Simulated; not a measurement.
**ZnS: under pressure**

This session takes ZnS and sets out to follow cell and modes under pressure.

The COD entry's cell or inner coordinates are ideal or old and differ from later refinements, so a difference from it is no clean test against experiment.

Method: DFT PBEsol, scalar-relativistic, plane waves, PAW.

2 further runs of the same task are left out: 2 set aside as unsound or not needed.

**1. The system as given**

It takes space group F-43m (No. 216, cubic). The conventional cell has a = 5.356 Å, b = 5.356 Å, c = 5.356 Å, α = 90.00°, β = 90.00°, γ = 90.00°. Around Zn (site symmetry -43m) lie 4 S at 2.32 Å. Around S (site symmetry -43m) lie 4 Zn at 2.32 Å.

Coordinates:

```
Zn S
1.0
     0.00000    2.67823    2.67823
     2.67823    0.00000    2.67823
     2.67823    2.67823    0.00000
Zn S
1 1
Direct
  0.25000 0.25000 0.25000
  0.00000 0.00000 0.00000
```

It is the result of an earlier relaxation at this level (volume 19.21 Å³/atom; gap on the mesh: 2.09 eV).

**2. The cell under 5 GPa**

At a set pressure the run lowers the enthalpy E + PV, so the energy alone may rise along the way.

Input file input.yaml:

```yaml
crystal:
  lattice:
    - [0.0, 2.6782323768, 2.6782323768]
    - [2.6782323768, 0.0, 2.6782323768]
    - [2.6782323768, 2.6782323768, 0.0]
  atoms:
    - { symbol: Zn, position: [0.25, 0.25, 0.25] }
    - { symbol: S, position: [0.0, 0.0, 0.0] }
basis:
  ecutwfc: 420
kpoints:
  mp_grid: { grid: [10, 10, 10] }
hamiltonian:
  xc: pbesol
scf:
  occupations: { method: fixed }
output:
  forces: true
  stress: true
  eigenvalues: true
  write_density: true
  write_potential: true
  elf: true
  volumetric_format: npy
relax:
  adjacent_minimum: "off"
  f_tol: 0.001
  max_steps: 60
  cell: { stress_tol: 0.02, p_target: 5.0 }
```

Started as:

```bash
$ dft run input.yaml --threads 1 --pin off --max-ram 2560MiB --backend cpu --events-out ev --progress --plain --runs-dir out
```

Output:

```text
Warning: RAYON_NUM_THREADS=1 ignored (pool sized by the plan → 1); use --threads N
Engine: dft, aarch64-unknown-linux-gnu
Pseudopotentials: kind: paw
Pseudopotential: Zn, paw, valence charge 12, recommended cutoff 420 eV (normal), Zn.paw
Pseudopotential: S, paw, valence charge 6, recommended cutoff 420 eV (normal), S.paw
Functional definition: PBEsol
  exchange = pbesol_x
  correlation = pbesol_c
Crystal: 2 atoms, lattice volume = 38.422 Å³
Basis set: ecut = 420 eV, 749 PW (Γ), exchange–correlation on 54×54×54 points (8 copies of the dense FFT grid, shifted against one another)
Bands: 13, of which v1, the nominal top of the filled ones, is band 9 counted from 1 (8 counted from 0)
Symmetry: 24 space group operations
Space group: F-43m (ITA 216), of the structure as read, at distance tolerance 3.4e-5 Å
k-points: 47 of 1000 (time reversal used)
Non-local potential: Zn, projectors of the file, l = 0: 2, l = 1: 2, l = 2: 3, l = 3: 1
Non-local potential: S, projectors of the file, l = 0: 2, l = 1: 2, l = 2: 2
PAW form: soft (Blöchl's): semilocal exchange-correlation on the pseudo side does not see the compensation charge
PAW frozen core: Zn, regenerated for the run's functional, and the local potential with it (the file was generated under x = pbe(κ = 0.804, μ = 0.2195149727645171), c = pbe(β = 0.06672455060314922))
PAW frozen core: S, regenerated for the run's functional, and the local potential with it (the file was generated under x = pbe(κ = 0.804, μ = 0.2195149727645171), c = pbe(β = 0.06672455060314922))
PAW one-centre angular grid: Zn, 590 points (default); XC on 64 Gauss nodes
PAW one-centre angular grid: S, 110 points (default); XC on 64 Gauss nodes
Initial density: superposition of atomic densities (neutral atoms: chi_scale 0, normalization atom), corrected by the library's trained network
Initial wavefunctions: pseudopotential atomic-orbital guess
Functional: x = pbesol(κ = 0.804, μ = 0.12345679012345678), c = pbesol(β = 0.046)
SCF iter   1: F=—  HF=-4167.445008 eV  |F-HF|=—  |Δ(HF+E_count)|=         —  Δρ=5.58e-3  dr2=1.38e-2  ethr=1.77e-3  ⟨swp⟩=5.0  Hψ=3289  notcnv=0  defer=86
preconditioner: auto → none  [insulator: Δε(μ)=2.031 eV  Ē_g=12.223 eV  n_scr=14 (ndim 8)  ℏωp=25.4 eV  f_vac=0.023  ε∞_Penn≈5.3]
SCF iter   2: F=—  HF=-4167.440455 eV  |F-HF|=—  |Δ(HF+E_count)|=   4.55e-3  Δρ=9.00e-4  dr2=1.61e-4  ethr=7.69e-5  ⟨swp⟩=3.0  Hψ=1511  notcnv=0  defer=89
SCF iter   3: F=—  HF=-4167.440482 eV  |F-HF|=—  |Δ(HF+E_count)|=   2.74e-5  Δρ=7.74e-4  dr2=1.25e-4  ethr=8.97e-7  ⟨swp⟩=2.0  Hψ=1080  notcnv=0  defer=89
SCF iter   4: F=—  HF=-4167.440487 eV  |F-HF|=—  |Δ(HF+E_count)|=   4.70e-6  Δρ=2.40e-4  dr2=1.69e-5  ethr=6.97e-7  ⟨swp⟩=2.0  Hψ=1039  notcnv=0  defer=58
SCF iter   5: F=—  HF=-4167.440481 eV  |F-HF|=—  |Δ(HF+E_count)|=   6.56e-6  Δρ=3.73e-5  dr2=3.24e-7  ethr=9.42e-8  ⟨swp⟩=2.0  Hψ=982  notcnv=0
SCF iter   6: F=-4167.440481 eV  HF=-4167.440481 eV  |F-HF|=4.17e-9  |Δ(HF+E_count)|=   1.91e-7  Δρ=3.93e-6  dr2=3.33e-9  ethr=5.56e-10  ⟨swp⟩=10.0  Hψ=4931  notcnv=0
SCF 1 converged in 6 iterations: F = -4167.440481 eV  dr2 = 3.33e-9
relax step   1: F+E_penalty+E_count = -4167.44048074 eV  Δ(F+E_penalty+E_count) = +0.000e0 eV  max|allowed force component| = 1.665e-16 eV/Å  Δτ_max = 0.0000 Å  P = -0.000 GPa  Ω = 38.422 Å³  (6 SCF iters, dr2 threshold 1.00e-7 eV, accepted)
Crystal: 2 atoms, lattice volume = 37.057 Å³
Basis set: ecut = 420 eV, 725 PW (Γ), exchange–correlation on 54×54×54 points (8 copies of the dense FFT grid, shifted against one another)
Initial density: handed on by an earlier stage of this run
Initial wavefunctions: those handed on with the density
iter 1 solved again at ethr=6.52e-6 eV; its pass at ethr=3.10e-3 eV (dr2=1.17e-3 eV) is discarded
SCF iter   1: F=—  HF=-4167.428553 eV  |F-HF|=—  |Δ(HF+E_count)|=         —  Δρ=1.99e-3  dr2=1.18e-3  ethr=6.52e-6  ⟨swp⟩=2.0  Hψ=4091  notcnv=0  defer=89
preconditioner: auto → none  [insulator: Δε(μ)=2.247 eV  Ē_g=12.427 eV  n_scr=14 (ndim 8)  ℏωp=25.9 eV  f_vac=0.009  ε∞_Penn≈5.3]
SCF iter   2: F=—  HF=-4167.428326 eV  |F-HF|=—  |Δ(HF+E_count)|=   2.27e-4  Δρ=5.77e-4  dr2=1.48e-4  ethr=6.52e-6  ⟨swp⟩=2.1  Hψ=1050  notcnv=0  defer=89
SCF iter   3: F=—  HF=-4167.428311 eV  |F-HF|=—  |Δ(HF+E_count)|=   1.58e-5  Δρ=6.68e-4  dr2=8.24e-5  ethr=8.20e-7  ⟨swp⟩=2.0  Hψ=1078  notcnv=0  defer=86
SCF iter   4: F=—  HF=-4167.428292 eV  |F-HF|=—  |Δ(HF+E_count)|=   1.87e-5  Δρ=4.50e-5  dr2=7.24e-7  ethr=4.58e-7  ⟨swp⟩=2.1  Hψ=943  notcnv=0  defer=26
SCF iter   5: F=-4167.428292 eV  HF=-4167.428292 eV  |F-HF|=2.56e-8  |Δ(HF+E_count)|=   1.18e-7  Δρ=2.42e-5  dr2=1.20e-7  ethr=1.11e-9  ⟨swp⟩=10.3  Hψ=5586  notcnv=0
SCF 2 converged in 5 iterations: F = -4167.428292 eV  dr2 = 1.20e-7
  Residual-converged pass: ⟨swp⟩=1.0  Hψ=799  notcnv=0  max |occ|·‖R‖ = 7.0e-9 eV (tolerance 1.0e-8 eV)  dr2=1.20e-7  dr2_onsite=2.78e-8  max |Δocc| = 0.0e0
relax step   2: F+E_penalty+E_count = -4167.42829213 eV  Δ(F+E_penalty+E_count) = +1.219e-2 eV  max|allowed force component| = 7.401e-17 eV/Å  Δτ_max = 0.0000 Å  P = +3.094 GPa  Ω = 37.057 Å³  energy of the carried Pulay correction = +5.555e-4 eV  (5 SCF iters, dr2 threshold 2.00e-7 eV, accepted)
Crystal: 2 atoms, lattice volume = 36.265 Å³
iter 1 solved again at ethr=2.74e-6 eV; its pass at ethr=3.10e-3 eV (dr2=4.93e-4 eV) is discarded
SCF iter   1: F=—  HF=-4167.408338 eV  |F-HF|=—  |Δ(HF+E_count)|=         —  Δρ=1.31e-3  dr2=4.91e-4  ethr=2.74e-6  ⟨swp⟩=2.0  Hψ=3662  notcnv=0  defer=85
preconditioner: auto → none  [insulator: Δε(μ)=2.340 eV  Ē_g=12.541 eV  n_scr=14 (ndim 8)  ℏωp=26.2 eV  f_vac=0.008  ε∞_Penn≈5.4]
SCF iter   2: F=—  HF=-4167.408246 eV  |F-HF|=—  |Δ(HF+E_count)|=   9.23e-5  Δρ=3.61e-4  dr2=5.90e-5  ethr=2.73e-6  ⟨swp⟩=2.1  Hψ=1057  notcnv=0  defer=89
SCF iter   3: F=—  HF=-4167.408239 eV  |F-HF|=—  |Δ(HF+E_count)|=   6.76e-6  Δρ=4.41e-4  dr2=3.52e-5  ethr=3.28e-7  ⟨swp⟩=2.0  Hψ=1044  notcnv=0  defer=33
SCF iter   4: F=—  HF=-4167.408231 eV  |F-HF|=—  |Δ(HF+E_count)|=   8.13e-6  Δρ=3.17e-5  dr2=3.25e-7  ethr=1.96e-7  ⟨swp⟩=2.2  Hψ=906  notcnv=0
SCF iter   5: F=-4167.408231 eV  HF=-4167.408231 eV  |F-HF|=1.58e-8  |Δ(HF+E_count)|=   1.37e-7  Δρ=1.46e-5  dr2=4.14e-8  ethr=1.11e-9  ⟨swp⟩=10.0  Hψ=5086  notcnv=0
SCF 3 converged in 5 iterations: F = -4167.408231 eV  dr2 = 4.14e-8
relax step   3: F+E_penalty+E_count = -4167.40823103 eV  Δ(F+E_penalty+E_count) = +2.006e-2 eV  max|allowed force component| = 4.973e-17 eV/Å  Δτ_max = 0.0000 Å  P = +5.190 GPa  Ω = 36.265 Å³  energy of the carried Pulay correction = +8.877e-4 eV  (5 SCF iters, dr2 threshold 2.00e-7 eV, accepted)
Crystal: 2 atoms, lattice volume = 36.332 Å³
iter 1 solved again at ethr=2.31e-8 eV; its pass at ethr=3.10e-3 eV (dr2=4.16e-6 eV) is discarded
SCF iter   1: F=—  HF=-4167.410342 eV  |F-HF|=—  |Δ(HF+E_count)|=         —  Δρ=1.17e-4  dr2=3.92e-6  ethr=2.31e-8  ⟨swp⟩=2.0  Hψ=3505  notcnv=0
preconditioner: auto → none  [insulator: Δε(μ)=2.330 eV  Ē_g=12.539 eV  n_scr=14 (ndim 8)  ℏωp=26.1 eV  f_vac=0.010  ε∞_Penn≈5.3]
SCF iter   2: F=—  HF=-4167.410343 eV  |F-HF|=—  |Δ(HF+E_count)|=   1.12e-6  Δρ=3.37e-5  dr2=4.85e-7  ethr=2.18e-8  ⟨swp⟩=2.1  Hψ=965  notcnv=0
SCF iter   3: F=—  HF=-4167.410343 eV  |F-HF|=—  |Δ(HF+E_count)|=   1.23e-7  Δρ=3.76e-5  dr2=2.56e-7  ethr=4.99e-10  ⟨swp⟩=10.7  Hψ=5259  notcnv=0
SCF iter   4: F=-4167.410343 eV  HF=-4167.410343 eV  |F-HF|=2.02e-9  |Δ(HF+E_count)|=   7.50e-8  Δρ=2.52e-6  dr2=1.93e-9  ethr=4.99e-10  ⟨swp⟩=6.9  Hψ=4080  notcnv=0
SCF 4 converged in 4 iterations: F = -4167.410343 eV  dr2 = 1.93e-9
relax step   4: F+E_penalty+E_count = -4167.41034315 eV  Δ(F+E_penalty+E_count) = -2.112e-3 eV  max|allowed force component| = 5.089e-17 eV/Å  Δτ_max = 0.0000 Å  P = +5.002 GPa  Ω = 36.332 Å³  energy of the carried Pulay correction = +8.592e-4 eV  (4 SCF iters, dr2 threshold 8.99e-8 eV, accepted)
Basis set: ecut = 420 eV, 725 PW (Γ), exchange–correlation on 50×50×50 points (8 copies of the dense FFT grid, shifted against one another)
Initial wavefunctions: pseudopotential atomic-orbital guess (no wavefunctions were taken with the density)
iter 1 solved again at ethr=2.17e-7 eV; its pass at ethr=3.10e-3 eV (dr2=3.91e-5 eV) is discarded
SCF iter   1: F=—  HF=-4167.409508 eV  |F-HF|=—  |Δ(HF+E_count)|=         —  Δρ=8.40e-5  dr2=6.66e-7  ethr=2.17e-7  ⟨swp⟩=3.0  Hψ=4810  notcnv=0  defer=82
preconditioner: auto → none  [insulator: Δε(μ)=2.330 eV  Ē_g=12.539 eV  n_scr=14 (ndim 8)  ℏωp=26.1 eV  f_vac=0.011  ε∞_Penn≈5.3]
SCF iter   2: F=—  HF=-4167.409498 eV  |F-HF|=—  |Δ(HF+E_count)|=   1.01e-5  Δρ=1.02e-4  dr2=1.75e-6  ethr=3.70e-9  ⟨swp⟩=2.0  Hψ=1014  notcnv=0  defer=76
SCF iter   3: F=—  HF=-4167.409498 eV  |F-HF|=—  |Δ(HF+E_count)|=   1.54e-7  Δρ=2.84e-5  dr2=2.26e-7  ethr=3.70e-9  ⟨swp⟩=2.0  Hψ=987  notcnv=0  defer=77
SCF iter   4: F=—  HF=-4167.409498 eV  |F-HF|=—  |Δ(HF+E_count)|=   1.87e-7  Δρ=4.32e-6  dr2=3.47e-9  ethr=1.25e-9  ⟨swp⟩=2.0  Hψ=987  notcnv=0  defer=76
SCF iter   5: F=—  HF=-4167.409498 eV  |F-HF|=—  |Δ(HF+E_count)|=  2.78e-10  Δρ=1.30e-6  dr2=2.03e-10  ethr=1.93e-11  ⟨swp⟩=2.9  Hψ=1030  notcnv=0  defer=76
SCF iter   6: F=-4167.409498 eV  HF=-4167.409498 eV  |F-HF|=2.73e-12  |Δ(HF+E_count)|=  1.62e-10  Δρ=1.17e-7  dr2=1.53e-12  ethr=1.00e-12  ⟨swp⟩=6.6  Hψ=3843  notcnv=0
SCF 5 converged in 6 iterations: F = -4167.409498 eV  dr2 = 1.53e-12
relax step   5: F+E_penalty+E_count = -4167.40949808 eV  Δ(F+E_penalty+E_count) = +8.451e-4 eV  max|allowed force component| = 6.014e-17 eV/Å  Δτ_max = 0.0000 Å  P = +4.998 GPa  Ω = 36.332 Å³  stress off target by 1.57e-3 GPa  SCF on the basis re-selected at this cell (its energy is not comparable with the rows above)  (6 SCF iters)
basis re-selected at this cell: Δ(F+E_penalty+E_count) = +8.451e-4 eV, ΔP = -0.004 GPa vs the last step (what re-selecting the basis moved, of the pressure what is left beyond the Pulay correction that the steps carried, after the strain that the cell walked since its last selection, with what the two solves' SCF thresholds leave and, on support functions, any second-order correction that the steps lacked; it is no measure of the basis error at this ecutwfc). The dense FFT grid was sized anew with the basis: this SCF ran on 25×25×25 points, the steps before it on 27×27×27, so part of this shift can come from that change (see relax.cell in the input reference). This SCF's stress stands 1.57e-3 GPa from its target on what of the cell is left free (relax.cell.stress_tol is 2.00e-2 GPa) and its largest allowed force component is 6.01e-17 eV/Å (relax.f_tol is 1.00e-3 eV/Å): within both
SCF converged after 6 iterations
Free energy (F): -4167.409498 eV
Harris-Foulkes:  -4167.409498 eV  (|F-HF|=2.73e-12)
Internal energy: -4167.409498 eV  (E = F + TS)
E sigma→0 (E₀):  -4167.409498 eV
Fermi energy:    6.810819 eV
--- Per-component energies (eV) ---
  E_band       = 17.315389
  E_kinetic    = 240.259698
  E_local      = -1987.289125  (includes V_loc(G=0)·N_el)
  E_nonlocal   = 643.342338
  E_hartree    = 831.071075
  E_xc         = -233.072969
  E_vxc        = -141.562109  (∫ρ·V_xc dr)
  E_paw        = -2374.287214  (= ΣΔE_a)
  E_vpaw       = -399.577190  (= ΣTr[D̂ρ^β])
  E_aug_tail   = -0.000371  (compensation charges beyond the density's cutoff)
  E_ewald      = -1288.292234
  E_core_change = 0.859304  (= ΣΔE_core)
  E_smearing   = -0.000000  (= −TS)
  E_closure    = 0.000000  (closes the sum)
  Σ components = -4167.409498   (vs F -4167.409498, Δ=0.00e0)
--- Forces (eV/Å), atoms counted from 1 ---
  atom   1  Zn    -0.00000000    -0.00000000     0.00000000
  atom   2  S      0.00000000     0.00000000    -0.00000000
  max |Σ_I F_I| component: 2.78e-17 eV/Å
--- Stress (GPa, compression-positive) ---
        4.998426      -0.000000      -0.000000
       -0.000000       4.998426       0.000000
       -0.000000       0.000000       4.998426
  P = ⅓ Tr σ = 4.9984 GPa (49.984 kbar)
--- Band table (eV; the first three rows and the last of 47) ---
  k-point 0: bands = ["-6.9596", "0.0665", "0.0665", "0.0665", "0.6688", "0.6688", "6.8108", "6.8108", "6.8108", "9.1405", "13.0049", "13.0049", "13.0049"]
  k-point 1: bands = ["-6.8715", "0.0603", "0.0830", "0.0830", "0.6671", "0.6671", "5.9641", "6.6961", "6.6961", "9.7581", "12.9496", "13.1960", "13.1960"]
  k-point 2: bands = ["-6.6266", "0.0617", "0.1233", "0.1233", "0.6666", "0.6666", "4.4866", "6.4204", "6.4204", "10.3457", "13.3179", "13.5678", "13.5678"]
  k-point 46: bands = ["-5.4694", "0.1593", "0.4123", "0.5352", "0.6609", "1.1381", "1.7774", "3.6406", "3.7677", "11.9123", "12.6998", "15.2173", "15.2860"]
--- Relaxed structure (4 steps of the walk, 4 accepted, 1 SCFs on fresh bases) ---
  F+E_penalty+E_count = -4167.40949808 eV   max|allowed force component| = 6.014e-17 eV/Å   (the final SCF, on the basis selected at the relaxed cell)
  cell:  # Å, volume = 36.3321 Å³
    - [-3.853788088030478e-34, 2.6287753367991686, 2.6287753367991686]
    - [2.6287753367991686, 4.305568607176727e-33, 2.6287753367991686]
    - [2.6287753367991686, 2.6287753367991686, 4.073092264304475e-33]
  atoms:
    - { symbol: Zn, position: [0.25, 0.25, 0.25] }
    - { symbol: S, position: [-4.5393494900805975e-34, 9.333381954852184e-34, 4.119871649413084e-34] }
```

It took 18 s on 1 thread of Arm Neoverse V1, shared host; peak memory 0.33 GiB.

Relaxation path:

| step | E - E(step 1) (eV/cell) | largest force component (eV/Å) | pressure (GPa) | volume (Å³) |
| --- | --- | --- | --- | --- |
| 1 | 0.0000 | 0.0000 | 0.00 | 38.42 |
| 2 | 0.0122 | 0.0000 | 3.09 | 37.06 |
| 3 | 0.0322 | 0.0000 | 5.19 | 36.26 |
| 4 | 0.0301 | 0.0000 | 5.00 | 36.33 |
| 5 | 0.0310 | 0.0000 | 5.00 | 36.33 |

Step 1 is the start. Step 5 repeats the geometry before it on a plane-wave basis chosen anew for that cell, so its energy need not be comparable with the rows above.

Lengths and angles in the start's conventional setting:

«Before» is this run's own start.

|  | before | after | change |
| --- | --- | --- | --- |
| a (Å) | 5.356 | 5.258 | -1.8 % |
| b (Å) | 5.356 | 5.258 | -1.8 % |
| c (Å) | 5.356 | 5.258 | -1.8 % |
| volume (Å³/atom) | 19.21 | 18.17 | -5.4 % |
| shortest distance (Å) | 2.319 | 2.277 | -1.8 % |
| space group (0.01 Å) | F-43m | F-43m | same |

Forces and stress were held to the start's 24 operations: a distortion of lower symmetry was not tested.

The maps below are laid out on this run's own conventional cell (a, b, c = 5.258, 5.258, 5.258 Å).

Density in a lattice plane of the grid's cell (edges 5.26 and 5.26 Å, at 0.000 of the third edge), which holds S.

Values in e/Å³, 12 rows by 12 columns:
```
 0.97  1.10  0.58  0.19  0.07  0.03  0.03  0.03  0.07  0.19  0.58  1.10
 0.74  0.58  0.31  0.15  0.09  0.07  0.06  0.07  0.09  0.15  0.31  0.58
 0.21  0.19  0.15  0.13  0.15  0.19  0.20  0.19  0.15  0.13  0.15  0.19
 0.06  0.07  0.09  0.15  0.31  0.58  0.73  0.58  0.31  0.15  0.09  0.07
 0.03  0.03  0.07  0.19  0.58  1.10  0.98  1.10  0.58  0.19  0.07  0.03
 0.02  0.03  0.06  0.21  0.74  0.97 -0.04  0.98  0.73  0.20  0.06  0.03
 0.03  0.03  0.07  0.19  0.58  1.10  0.97  1.10  0.58  0.19  0.07  0.03
 0.06  0.07  0.09  0.15  0.31  0.58  0.74  0.58  0.31  0.15  0.09  0.07
 0.20  0.19  0.15  0.13  0.15  0.19  0.21  0.19  0.15  0.13  0.15  0.19
 0.73  0.58  0.31  0.15  0.09  0.07  0.06  0.07  0.09  0.15  0.31  0.58
 0.98  1.10  0.58  0.19  0.07  0.03  0.03  0.03  0.07  0.19  0.58  1.10
-0.04  0.98  0.73  0.20  0.06  0.03  0.02  0.03  0.06  0.21  0.74  0.97
```
Columns run along the first of these edges and rows up along the second, over one cell in 12 and 12 even steps from the bottom left corner. Atoms in the plane (fractional): S at (0.00, 0.00), S at (0.50, 0.50).

ELF in the same plane.

Values, 12 rows by 12 columns:
```
0.47 0.77 0.80 0.46 0.12 0.04 0.02 0.04 0.12 0.46 0.80 0.77
0.82 0.80 0.60 0.25 0.12 0.12 0.14 0.12 0.12 0.25 0.60 0.80
0.56 0.46 0.25 0.16 0.25 0.46 0.56 0.46 0.25 0.16 0.25 0.46
0.14 0.12 0.12 0.25 0.60 0.80 0.82 0.80 0.60 0.25 0.12 0.12
0.02 0.04 0.12 0.46 0.80 0.77 0.47 0.77 0.80 0.46 0.12 0.04
0.01 0.02 0.14 0.56 0.82 0.47 0.02 0.47 0.82 0.56 0.14 0.02
0.02 0.04 0.12 0.46 0.80 0.77 0.47 0.77 0.80 0.46 0.12 0.04
0.14 0.12 0.12 0.25 0.60 0.80 0.82 0.80 0.60 0.25 0.12 0.12
0.56 0.46 0.25 0.16 0.25 0.46 0.56 0.46 0.25 0.16 0.25 0.46
0.82 0.80 0.60 0.25 0.12 0.12 0.14 0.12 0.12 0.25 0.60 0.80
0.47 0.77 0.80 0.46 0.12 0.04 0.02 0.04 0.12 0.46 0.80 0.77
0.02 0.47 0.82 0.56 0.14 0.02 0.01 0.02 0.14 0.56 0.82 0.47
```
Columns run along the first of these edges and rows up along the second, over one cell in 12 and 12 even steps from the bottom left corner. Atoms in the plane (fractional): S at (0.00, 0.00), S at (0.50, 0.50).

Both are smooth fields of the valence electrons: close to the nuclei they are not physical.

Outside the cores ELF peaks at 0.89 on the S–Zn line, 0.8 Å from S.

[end of part 1 of 3]
